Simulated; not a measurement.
**C2H5FO2Si: one molecule under many settings**

Aim: run C2H5FO2Si under a spread of inputs, and see what each costs and gives.

Computed with an electronic-structure code, Gaussian basis. Level: the settings change from run to run.

## 1. The molecule

The structure was relaxed beforehand with PBE0-D4 in a triple-zeta def2 set.

SMILES `C=C[Si](O)(O)F`, 11 atoms, charge 0, spin multiplicity 1.

Atoms are counted from 1 here; the program's logs count them from 0.

Bond lengths: C1–C2 1.330 Å, C1–H7 1.086 Å, C1–H8 1.086 Å, C2–Si3 1.837 Å, C2–H9 1.088 Å, Si3–O4 1.634 Å, Si3–O5 1.623 Å, Si3–F6 1.600 Å, O4–H10 0.958 Å, O5–H11 0.958 Å. Angles: C2–C1–H7 121.5°, C2–C1–H8 122.2°, H7–C1–H8 116.3°, C1–C2–Si3 122.3°, C1–C2–H9 118.6°, Si3–C2–H9 119.1°, C2–Si3–O4 113.3°, C2–Si3–O5 108.5°, C2–Si3–F6 108.8°, O4–Si3–O5 109.4°, O4–Si3–F6 107.0°, O5–Si3–F6 109.9°, Si3–O4–H10 117.5°, Si3–O5–H11 118.4°.

## 2. B2PLYP/aug-cc-pVDZ

in.yaml

```yaml
crystal:
  periodic: [false, false, false]
  atoms:
    - {symbol: C, position_ang: [0.388694, -0.501602, 1.809564]}
    - {symbol: C, position_ang: [-0.460303, 0.162107, 1.029894]}
    - {symbol: Si, position_ang: [-0.203404, 0.330679, -0.781081]}
    - {symbol: O, position_ang: [1.189447, -0.346308, -1.300837]}
    - {symbol: O, position_ang: [-1.456443, -0.361365, -1.546508]}
    - {symbol: F, position_ang: [-0.133079, 1.885942, -1.148861]}
    - {symbol: H, position_ang: [1.273336, -0.983941, 1.404034]}
    - {symbol: H, position_ang: [0.235796, -0.598183, 2.880642]}
    - {symbol: H, position_ang: [-1.335576, 0.620767, 1.485913]}
    - {symbol: H, position_ang: [1.972121, 0.205856, -1.314824]}
    - {symbol: H, position_ang: [-1.405189, -0.470952, -2.497236]}
basis:
  gaussian: {orbitals: aug-cc-pVDZ}
hamiltonian: {xc: {name: B2PLYP}}
output: {forces: true}
```

The run is started by

```sh
> dft run in.yaml --threads 4 --pin off --events-out ev --progress --plain --max-ram 10444MiB
```

Log (excerpt; [...] marks lines left out):

```text
Functional definition: B2PLYP
  name "B2PLYP"
  cite "Grimme, J. Chem. Phys. 124, 034108 (2006) doi:10.1063/1.2148954"
  cite "Becke, Phys. Rev. A 38, 3098 (1988) doi:10.1103/PhysRevA.38.3098"
  cite "Lee, Yang & Parr, Phys. Rev. B 37, 785 (1988) doi:10.1103/PhysRevB.37.785"
[...]
1822 factors; integrals over basis functions are off by at most 7.7e-4 eV
[...]
mean field -16829.65178354 eV, -618.4782954974 hartree, gradient 4.8e-6 eV, S^2 0.000000; 0 other end points of the search recorded, 0 dependent functions left out
10 core orbitals not correlated: weight in the atoms' cores, before any rotation towards them, 1.000 or more for the frozen orbitals, at most 0.000 for the correlated occupied ones
reference -16829.65201031 eV, -618.4783038312 hartree; 18, 18 occupied and 159, 159 virtual orbitals, 1822 factors
second order -32.22872013 eV of doubles, -0.00000000 eV of singles
[...]
Total energy: -16838.35376475 eV, -618.7980874084 hartree
Atom 0 at     0.388694    -0.501602     1.809564 Å, force     0.507587    -0.397034     0.474865 eV/Å
Atom 1 at    -0.460303     0.162107     1.029894 Å, force    -0.509457     0.378487    -0.333135 eV/Å
Atom 2 at    -0.203404     0.330679    -0.781081 Å, force    -0.109549    -0.339445     1.246967 eV/Å
Atom 3 at     1.189447    -0.346308    -1.300837 Å, force     1.037806    -0.692754    -0.479577 eV/Å
Atom 4 at    -1.456443    -0.361365    -1.546508 Å, force    -1.137477    -0.609182    -0.528616 eV/Å
Atom 5 at    -0.133079     1.885942    -1.148861 Å, force     0.070914     1.598516    -0.389721 eV/Å
Atom 6 at     1.273336    -0.983941     1.404034 Å, force     0.172170    -0.094850    -0.061587 eV/Å
Atom 7 at     0.235796    -0.598183     2.880642 Å, force    -0.028251    -0.019014     0.214611 eV/Å
Atom 8 at    -1.335576     0.620767     1.485913 Å, force    -0.176270     0.092060     0.068929 eV/Å
Atom 9 at     1.972121     0.205856    -1.314824 Å, force     0.182935     0.108585    -0.007035 eV/Å
Atom 10 at    -1.405189    -0.470952    -2.497236 Å, force    -0.010407    -0.025369    -0.205703 eV/Å
Dipole moment:     0.243916    -0.058473     0.035188 e Å
```

Wall time 14 s (4 threads of Arm Neoverse V1, shared host); peak memory 0.72 GiB.

Largest force 1.647 eV/Å, dipole 1.22 D.

## 3. r2SCANh/cc-pVTZ

Set apart from the defaults: charge +1, multiplicity 2, D3(BJ) with three-body dispersion, relativity set to scalar.

Changes to in.yaml since step 2:

```diff
@@ -15,4 +15,5 @@
 basis:
-  gaussian: {orbitals: aug-cc-pVDZ}
-hamiltonian: {xc: {name: B2PLYP}}
-output: {forces: true}
+  gaussian: {orbitals: cc-pVTZ}
+total_charge: 1
+magnetization: {spin_polarized: true, initial_magnetization: 1}
+hamiltonian: {xc: {name: r2SCANh}, dispersion: d3bjatm, pseudopotentials: {relativity: scalar}}
```

The command is unchanged.

Log (excerpt; [...] marks lines left out):

```text
Functional definition: r2SCANh
  name "r2SCANh"
  cite "Bursch, Neugebauer, Ehlert & Grimme, J. Chem. Phys. 156, 134105 (2022) doi:10.1063/5.0086040"
  cite "Furness, Kaplan, Ning, Perdew & Sun, J. Phys. Chem. Lett. 11, 8208 (2020) doi:10.1021/acs.jpclett.0c02405"
  cite "Furness, Kaplan, Ning, Perdew & Sun, J. Phys. Chem. Lett. 11, 9248 (2020) doi:10.1021/acs.jpclett.0c03077"
  parent r2scan
[...]
1383 factors; their error is unknown
[...]
mean field -16856.56049033 eV, -619.4671722326 hartree, gradient 1.2e-5 eV, S^2 0.754914; 9 other end points of the search recorded, 0 dependent functions left out
reference -16856.56050140 eV, -619.4671726393 hartree; 28, 27 occupied and 226, 227 virtual orbitals, 1383 factors
Total energy: -16856.62767927 eV, -619.4696413804 hartree
Relativity: scalar
```

Run time: 30 s. Hardware: 4 threads of Arm Neoverse V1, shared host; peak memory 1.1 GiB.

⟨S²⟩ 0.755.

## 4. RPBE/def2-SVP

This run has charge +1, multiplicity 2, finite nuclei.

Changes to in.yaml since step 3:

```diff
@@ -15,5 +15,6 @@
 basis:
-  gaussian: {orbitals: cc-pVTZ}
+  gaussian: {orbitals: def2-SVP, nuclear_model: gaussian}
 total_charge: 1
 magnetization: {spin_polarized: true, initial_magnetization: 1}
-hamiltonian: {xc: {name: r2SCANh}, dispersion: d3bjatm, pseudopotentials: {relativity: scalar}}
+hamiltonian: {xc: {name: RPBE}}
+output: {forces: true}
```

Launched as before.

Log (excerpt; [...] marks lines left out):

```text
Functional definition: RPBE
  name "RPBE"
  cite "Hammer, Hansen & Nørskov, Phys. Rev. B 59, 7413 (1999) doi:10.1103/PhysRevB.59.7413"
  cite "Perdew, Burke & Ernzerhof, Phys. Rev. Lett. 77, 3865 (1996) doi:10.1103/PhysRevLett.77.3865"
[...]
1236 factors; their error is unknown
[...]
mean field -16826.68581188 eV, -618.3692980494 hartree, gradient 1.2e-5 eV, S^2 0.752178; 6 other end points of the search recorded, 0 dependent functions left out
[...]
reference -16826.68584611 eV, -618.3692993071 hartree; 28, 27 occupied and 85, 86 virtual orbitals, 1236 factors
Total energy: -16826.68584611 eV, -618.3692993071 hartree
Atom 0 at     0.388694    -0.501602     1.809564 Å, force     2.120973    -1.614309     2.009763 eV/Å
Atom 1 at    -0.460303     0.162107     1.029894 Å, force    -2.131738     1.291312    -1.544099 eV/Å
Atom 2 at    -0.203404     0.330679    -0.781081 Å, force     0.045922     0.224571    -0.482676 eV/Å
Atom 3 at     1.189447    -0.346308    -1.300837 Å, force     0.369929    -1.057799    -0.013207 eV/Å
Atom 4 at    -1.456443    -0.361365    -1.546508 Å, force    -1.191711    -0.280857     0.479068 eV/Å
Atom 5 at    -0.133079     1.885942    -1.148861 Å, force    -0.124401     1.201752     0.062826 eV/Å
Atom 6 at     1.273336    -0.983941     1.404034 Å, force     0.668851    -0.190763    -0.147122 eV/Å
Atom 7 at     0.235796    -0.598183     2.880642 Å, force    -0.218300    -0.280699     0.671270 eV/Å
Atom 8 at    -1.335576     0.620767     1.485913 Å, force    -0.424293     0.637356     0.269917 eV/Å
Atom 9 at     1.972121     0.205856    -1.314824 Å, force     1.000069     0.496675    -0.162668 eV/Å
Atom 10 at    -1.405189    -0.470952    -2.497236 Å, force    -0.115300    -0.427240    -1.143072 eV/Å
Dipole moment:     0.267535    -0.316471     0.656014 e Å
```

Run time: 7 s. Hardware: 4 threads of Arm Neoverse V1, shared host.

Largest force 3.338 eV/Å, ⟨S²⟩ 0.752.

## 5. RPBE/cc-pVTZ

Set apart from the defaults: D3(BJ) with three-body dispersion, relativity set to scalar.

Changes to in.yaml since step 4:

```diff
@@ -15,6 +15,4 @@
 basis:
-  gaussian: {orbitals: def2-SVP, nuclear_model: gaussian}
-total_charge: 1
-magnetization: {spin_polarized: true, initial_magnetization: 1}
-hamiltonian: {xc: {name: RPBE}}
+  gaussian: {orbitals: cc-pVTZ}
+hamiltonian: {xc: {name: RPBE}, dispersion: d3bjatm, pseudopotentials: {relativity: scalar}}
 output: {forces: true}
```

Launched as before.

Log (excerpt; [...] marks lines left out):

```text
Functional definition: RPBE
  name "RPBE"
  cite "Hammer, Hansen & Nørskov, Phys. Rev. B 59, 7413 (1999) doi:10.1103/PhysRevB.59.7413"
  cite "Perdew, Burke & Ernzerhof, Phys. Rev. Lett. 77, 3865 (1996) doi:10.1103/PhysRevLett.77.3865"
[...]
1383 factors; their error is unknown
[...]
mean field -16870.75535026 eV, -619.9888237135 hartree, gradient 6.0e-5 eV, S^2 0.000000; 0 other end points of the search recorded, 0 dependent functions left out
[...]
reference -16870.75539173 eV, -619.9888252373 hartree; 28, 28 occupied and 226, 226 virtual orbitals, 1383 factors
Total energy: -16872.02597572 eV, -620.0355183379 hartree
Relativity: scalar
Atom 0 at     0.388694    -0.501602     1.809564 Å, force     0.295224    -0.218284     0.221036 eV/Å
Atom 1 at    -0.460303     0.162107     1.029894 Å, force    -0.354608     0.204202    -0.171675 eV/Å
Atom 2 at    -0.203404     0.330679    -0.781081 Å, force     0.019999    -0.196907     0.648963 eV/Å
Atom 3 at     1.189447    -0.346308    -1.300837 Å, force     0.510518    -0.737129    -0.314322 eV/Å
Atom 4 at    -1.456443    -0.361365    -1.546508 Å, force    -0.851827    -0.437773     0.002813 eV/Å
Atom 5 at    -0.133079     1.885942    -1.148861 Å, force     0.035823     1.167204    -0.234190 eV/Å
Atom 6 at     1.273336    -0.983941     1.404034 Å, force     0.162346    -0.083511    -0.098323 eV/Å
Atom 7 at     0.235796    -0.598183     2.880642 Å, force    -0.019353    -0.023037     0.235153 eV/Å
Atom 8 at    -1.335576     0.620767     1.485913 Å, force    -0.159568     0.087214     0.059143 eV/Å
Atom 9 at     1.972121     0.205856    -1.314824 Å, force     0.284459     0.257818     0.031703 eV/Å
Atom 10 at    -1.405189    -0.470952    -2.497236 Å, force     0.076987    -0.019796    -0.380302 eV/Å
Dipole moment:     0.230198    -0.044580    -0.011674 e Å
```

Wall time 2.8 s (4 threads of Arm Neoverse V1, shared host).

Largest force 1.191 eV/Å, dipole 1.13 D.

## 6. RPA/aug-pcseg-2

Changes to in.yaml since step 5:

```diff
@@ -15,4 +15,4 @@
 basis:
-  gaussian: {orbitals: cc-pVTZ}
-hamiltonian: {xc: {name: RPBE}, dispersion: d3bjatm, pseudopotentials: {relativity: scalar}}
-output: {forces: true}
+  gaussian: {orbitals: aug-pcseg-2}
+hamiltonian: {xc: {name: HF}}
+correlation: {method: rpa}
```

Launched as before.

Log:

```text
Functional definition: HF
  name "HF"
  cite "Fock, Z. Phys. 61, 126 (1930) doi:10.1007/BF01340294"
  parent pbe
  exchange = exact_x
  correlation = 0
2469 factors; integrals over basis functions are off by at most 8.8e-4 eV
mean field evaluation 1: about -16785.3626 eV, gradient 5.6e1 eV
mean field evaluation 2: about -16785.5061 eV, gradient 5.6e1 eV
mean field evaluation 4: about -16791.1625 eV, gradient 4.0e0 eV
mean field evaluation 8: about -16791.2195 eV, gradient 2.0e-1 eV
mean field -16791.21963193 eV, -617.0659399758 hartree, gradient 2.0e-6 eV, S^2 0.000000; 0 other end points of the search recorded, 0 dependent functions left out
10 core orbitals not correlated: weight in the atoms' cores, before any rotation towards them, 1.000 or more for the frozen orbitals, at most 0.000 for the correlated occupied ones
reference -16791.21963193 eV, -617.0659399758 hartree; 18, 18 occupied and 367, 367 virtual orbitals, 2469 factors
Total energy: -16827.73903659 eV, -618.4080033435 hartree
```

Wall time 23 s (4 threads of Arm Neoverse V1, shared host); peak memory 2.2 GiB.

## 7. rPW86-PBE/cc-pVTZ

This run has charge +1, multiplicity 2, relativity set to scalar.

Changes to in.yaml since step 6:

```diff
@@ -15,4 +15,5 @@
 basis:
-  gaussian: {orbitals: aug-pcseg-2}
-hamiltonian: {xc: {name: HF}}
-correlation: {method: rpa}
+  gaussian: {orbitals: cc-pVTZ}
+total_charge: 1
+magnetization: {spin_polarized: true, initial_magnetization: 1}
+hamiltonian: {xc: {name: rPW86-PBE}, pseudopotentials: {relativity: scalar}}
```

Same command.

Log:

```text
Functional definition: rPW86-PBE
  name "rPW86-PBE"
  cite "Murray, Lee & Langreth, J. Chem. Theory Comput. 5, 2754 (2009) doi:10.1021/ct900365q"
  cite "Perdew, Burke & Ernzerhof, Phys. Rev. Lett. 77, 3865 (1996) doi:10.1103/PhysRevLett.77.3865"
  parent pbe
  exchange = rpw86_x
  correlation = pbe_c
1383 factors; their error is unknown
mean field evaluation 1: about -16860.0785 eV, gradient 9.3e1 eV
mean field evaluation 2: about -16700.6481 eV, gradient 1.9e2 eV
mean field evaluation 4: about -16885.7454 eV, gradient 1.3e1 eV
mean field evaluation 8: about -16882.5139 eV, gradient 2.5e1 eV
mean field evaluation 16: about -16886.6967 eV, gradient 1.1e-2 eV
mean field evaluation 32: about -16882.8494 eV, gradient 1.8e1 eV
mean field evaluation 64: about -16886.4526 eV, gradient 7.0e-1 eV
mean field -16886.64363546 eV, -620.5727074249 hartree, gradient 6.2e-6 eV, S^2 0.752511; 8 other end points of the search recorded, 0 dependent functions left out
reference -16886.64373872 eV, -620.5727112195 hartree; 28, 27 occupied and 226, 227 virtual orbitals, 1383 factors
Total energy: -16886.64373872 eV, -620.5727112195 hartree
Relativity: scalar
```

It took 30 s on 4 threads of Arm Neoverse V1, shared host; peak memory 0.95 GiB.

⟨S²⟩ 0.753.

## 8. RPBE/def2-mTZVP

This run has a grid of angular degree 11.

Changes to in.yaml since step 7:

```diff
@@ -15,5 +15,3 @@
 basis:
-  gaussian: {orbitals: cc-pVTZ}
-total_charge: 1
-magnetization: {spin_polarized: true, initial_magnetization: 1}
-hamiltonian: {xc: {name: rPW86-PBE}, pseudopotentials: {relativity: scalar}}
+  gaussian: {orbitals: def2-mTZVP, final_grid: {core_spheres: 5, valence_spheres: 4, degree: 11}}
+hamiltonian: {xc: {name: RPBE}}
```

Same command.

Log:

```text
Functional definition: RPBE
  name "RPBE"
  cite "Hammer, Hansen & Nørskov, Phys. Rev. B 59, 7413 (1999) doi:10.1103/PhysRevB.59.7413"
  cite "Perdew, Burke & Ernzerhof, Phys. Rev. Lett. 77, 3865 (1996) doi:10.1103/PhysRevLett.77.3865"
  parameter kappa = 0.804
  parameter beta = 0.06672455060314922
  exchange = rpbe_x(kappa = kappa, mu = beta*pi^2/3)
  correlation = pbe_c(beta = beta)
1249 factors; their error is unknown
mean field evaluation 1: about -16831.7765 eV, gradient 1.0e2 eV
mean field evaluation 2: about -16788.7585 eV, gradient 1.8e2 eV
mean field evaluation 4: about -16849.6801 eV, gradient 1.4e1 eV
mean field evaluation 8: about -16850.0143 eV, gradient 5.9e-1 eV
mean field evaluation 16: about -16849.9804 eV, gradient 6.4e-4 eV
mean field -16849.98043794 eV, -619.2253597675 hartree, gradient 7.9e-5 eV, S^2 0.000000; 0 other end points of the search recorded, 0 dependent functions left out
reference -16849.98047264 eV, -619.2253610427 hartree; 28, 28 occupied and 114, 114 virtual orbitals, 1249 factors
Total energy: -16849.98047264 eV, -619.2253610427 hartree
```

Wall time 0.7 s (4 threads of Arm Neoverse V1, shared host).

## 9. BHLYP/STO-3G

Options: coordinates scaled by 1.25, a grid of angular degree 23.

in.yaml

```yaml
crystal:
  periodic: [false, false, false]
  atoms:
    - {symbol: C, position_ang: [0.485867, -0.627003, 2.261955]}
    - {symbol: C, position_ang: [-0.575379, 0.202634, 1.287368]}
    - {symbol: Si, position_ang: [-0.254254, 0.413349, -0.976352]}
    - {symbol: O, position_ang: [1.486808, -0.432885, -1.626046]}
    - {symbol: O, position_ang: [-1.820553, -0.451706, -1.933135]}
    - {symbol: F, position_ang: [-0.166349, 2.357427, -1.436077]}
    - {symbol: H, position_ang: [1.591670, -1.229927, 1.755043]}
    - {symbol: H, position_ang: [0.294745, -0.747729, 3.600802]}
    - {symbol: H, position_ang: [-1.669470, 0.775959, 1.857392]}
    - {symbol: H, position_ang: [2.465151, 0.257320, -1.643530]}
    - {symbol: H, position_ang: [-1.756486, -0.588690, -3.121545]}
basis:
  gaussian: {orbitals: STO-3G, final_grid: {core_spheres: 8, valence_spheres: 7, degree: 23}}
hamiltonian: {xc: {name: BHLYP}}
output: {forces: true}
```

Same command.

Log (excerpt; [...] marks lines left out):

```text
Functional definition: BHLYP
  name "BHLYP"
  cite "Becke, J. Chem. Phys. 98, 1372 (1993) doi:10.1063/1.464304"
  cite "Becke, Phys. Rev. A 38, 3098 (1988) doi:10.1103/PhysRevA.38.3098"
  cite "Lee, Yang & Parr, Phys. Rev. B 37, 785 (1988) doi:10.1103/PhysRevB.37.785"
[...]
509 factors; integrals over basis functions are off by at most 3.8e-5 eV
[...]
mean field -16614.16721523 eV, -610.5593836727 hartree, gradient 7.4e-5 eV, S^2 0.000000; 0 other end points of the search recorded, 0 dependent functions left out
[...]
reference -16614.16733589 eV, -610.5593881069 hartree; 28, 28 occupied and 11, 11 virtual orbitals, 509 factors
Total energy: -16614.16733589 eV, -610.5593881069 hartree
Atom 0 at     0.485867    -0.627003     2.261955 Å, force    -2.961663     2.282424    -2.875654 eV/Å
Atom 1 at    -0.575379     0.202634     1.287368 Å, force     3.063823    -2.738937     4.175037 eV/Å
Atom 2 at    -0.254254     0.413349    -0.976352 Å, force     1.025160     2.078359    -1.510424 eV/Å
Atom 3 at     1.486808    -0.432885    -1.626046 Å, force     0.405996     3.712924     1.030910 eV/Å
Atom 4 at    -1.820553    -0.451706    -1.933135 Å, force     2.797151     0.944840    -2.380282 eV/Å
Atom 5 at    -0.166349     2.357427    -1.436077 Å, force    -0.361890    -6.142753     1.464289 eV/Å
Atom 6 at     1.591670    -1.229927     1.755043 Å, force    -5.045949     2.772335     2.208488 eV/Å
Atom 7 at     0.294745    -0.747729     3.600802 Å, force     0.759626     0.619238    -6.041202 eV/Å
Atom 8 at    -1.669470     0.775959     1.857392 Å, force     4.785467    -2.518575    -2.430197 eV/Å
Atom 9 at     2.465151     0.257320    -1.643530 Å, force    -5.470807    -2.271580     0.591053 eV/Å
Atom 10 at    -1.756486    -0.588690    -3.121545 Å, force     1.003086     1.261725     5.767982 eV/Å
Dipole moment:     0.130787     0.031136     0.021798 e Å
```

Wall time 0.4 s (4 threads of Arm Neoverse V1, shared host).

Largest force 6.325 eV/Å, dipole 0.65 D.

## 10. PBEsol/6-31G

This run has charge -1, multiplicity 2, a point charge of -1.00 e beside it, D4 dispersion, high accuracy.

in.yaml

```yaml
crystal:
  periodic: [false, false, false]
  atoms:
    - {symbol: C, position_ang: [0.388694, -0.501602, 1.809564]}
    - {symbol: C, position_ang: [-0.460303, 0.162107, 1.029894]}
    - {symbol: Si, position_ang: [-0.203404, 0.330679, -0.781081]}
    - {symbol: O, position_ang: [1.189447, -0.346308, -1.300837]}
    - {symbol: O, position_ang: [-1.456443, -0.361365, -1.546508]}
    - {symbol: F, position_ang: [-0.133079, 1.885942, -1.148861]}
    - {symbol: H, position_ang: [1.273336, -0.983941, 1.404034]}
    - {symbol: H, position_ang: [0.235796, -0.598183, 2.880642]}
    - {symbol: H, position_ang: [-1.335576, 0.620767, 1.485913]}
    - {symbol: H, position_ang: [1.972121, 0.205856, -1.314824]}
    - {symbol: H, position_ang: [-1.405189, -0.470952, -2.497236]}
basis:
  gaussian: {orbitals: 6-31G, point_charges: [{charge: -1.00, position_ang: [4.693, -0.440, 0.348]}]}
total_charge: -1
magnetization: {spin_polarized: true, initial_magnetization: 1}
hamiltonian: {xc: {name: PBEsol}, dispersion: d4}
accuracy: high
output: {forces: true}
```

Launched as before.

Log (excerpt; [...] marks lines left out):

```text
Functional definition: PBEsol
  name "PBEsol"
  cite "Perdew et al., Phys. Rev. Lett. 100, 136406 (2008) doi:10.1103/PhysRevLett.100.136406"
  cite "Perdew, Burke & Ernzerhof, Phys. Rev. Lett. 77, 3865 (1996) doi:10.1103/PhysRevLett.77.3865"
  parent pbesol
[...]
1676 factors; integrals over basis functions are off by at most 4.7e-9 eV
[...]
mean field -16779.37496464 eV, -616.6306564818 hartree, gradient 2.9e-8 eV, S^2 0.751824; 2 other end points of the search recorded, 0 dependent functions left out
[...]
reference -16779.37496828 eV, -616.6306566153 hartree; 29, 28 occupied and 39, 40 virtual orbitals, 1676 factors
Total energy: -16779.46741111 eV, -616.6340538268 hartree
Atom 0 at     0.388694    -0.501602     1.809564 Å, force     2.347232    -2.131009     2.249206 eV/Å
Atom 1 at    -0.460303     0.162107     1.029894 Å, force    -1.809491     2.175622    -2.824964 eV/Å
Atom 2 at    -0.203404     0.330679    -0.781081 Å, force    -0.901820    -2.219300     5.487037 eV/Å
Atom 3 at     1.189447    -0.346308    -1.300837 Å, force     1.396410    -1.230527    -1.444691 eV/Å
Atom 4 at    -1.456443    -0.361365    -1.546508 Å, force    -2.803173    -0.882028     0.759534 eV/Å
Atom 5 at    -0.133079     1.885942    -1.148861 Å, force     0.134142     4.407716    -1.605741 eV/Å
Atom 6 at     1.273336    -0.983941     1.404034 Å, force     0.442695    -0.075657    -0.043815 eV/Å
Atom 7 at     0.235796    -0.598183     2.880642 Å, force    -0.062474    -0.175134     0.600376 eV/Å
Atom 8 at    -1.335576     0.620767     1.485913 Å, force    -0.536355     0.333396    -0.005850 eV/Å
Atom 9 at     1.972121     0.205856    -1.314824 Å, force     1.631103     0.180383     0.305009 eV/Å
Atom 10 at    -1.405189    -0.470952    -2.497236 Å, force    -0.144085    -0.446369    -3.376360 eV/Å
Dipole moment:     0.779670     0.315376    -0.384616 e Å
```

Wall time 5.5 s (4 threads of Arm Neoverse V1, shared host).

Largest force 5.987 eV/Å, ⟨S²⟩ 0.752.

## 11. All runs side by side

```csv
level,charge,multiplicity,geometry,functions,energy (eV),time
B2PLYP/aug-cc-pVDZ,0,1,relaxed,187,-16838.354,14 s
r2SCANh/cc-pVTZ,1,2,relaxed,254,-16856.628,30 s
RPBE/def2-SVP,1,2,relaxed,113,-16826.686,7 s
RPBE/cc-pVTZ,0,1,relaxed,254,-16872.026,2.8 s
RPA/aug-pcseg-2,0,1,relaxed,395,-16827.739,23 s
rPW86-PBE/cc-pVTZ,1,2,relaxed,254,-16886.644,30 s
RPBE/def2-mTZVP,0,1,relaxed,142,-16849.980,0.7 s
BHLYP/STO-3G,0,1,scaled,39,-16614.167,0.4 s
PBEsol/6-31G,-1,2,"relaxed, point charge",68,-16779.467,5.5 s
```

## 12. What came out

| quantity | value |
| --- | --- |
| runs | 9 |
| quickest | BHLYP/STO-3G, 0.4 s |
| slowest | r2SCANh/cc-pVTZ, 30 s |
| spread of total energies, same state and geometry | 44.3 eV |
| dipole, same state and geometry | 1.13 to 1.22 D |

In words: Run time spans a factor of 75, from BHLYP/STO-3G to r2SCANh/cc-pVTZ. The jobs differ in tasks and options as well as level. The totals spread over 44 eV; they can't be compared across methods or bases. Some of these runs are scalar-relativistic and others not, which shifts the totals of all-electron atoms past neon by several eV an atom and more; core potentials, where a basis has them, take the core out of the total altogether. At the PBE0-D4/def2-TZVP geometry and in the same state, the sound runs without point charges leave forces up to 1.65 eV/Å (B2PLYP/aug-cc-pVDZ), against 6.3 eV/Å where the atoms were moved.
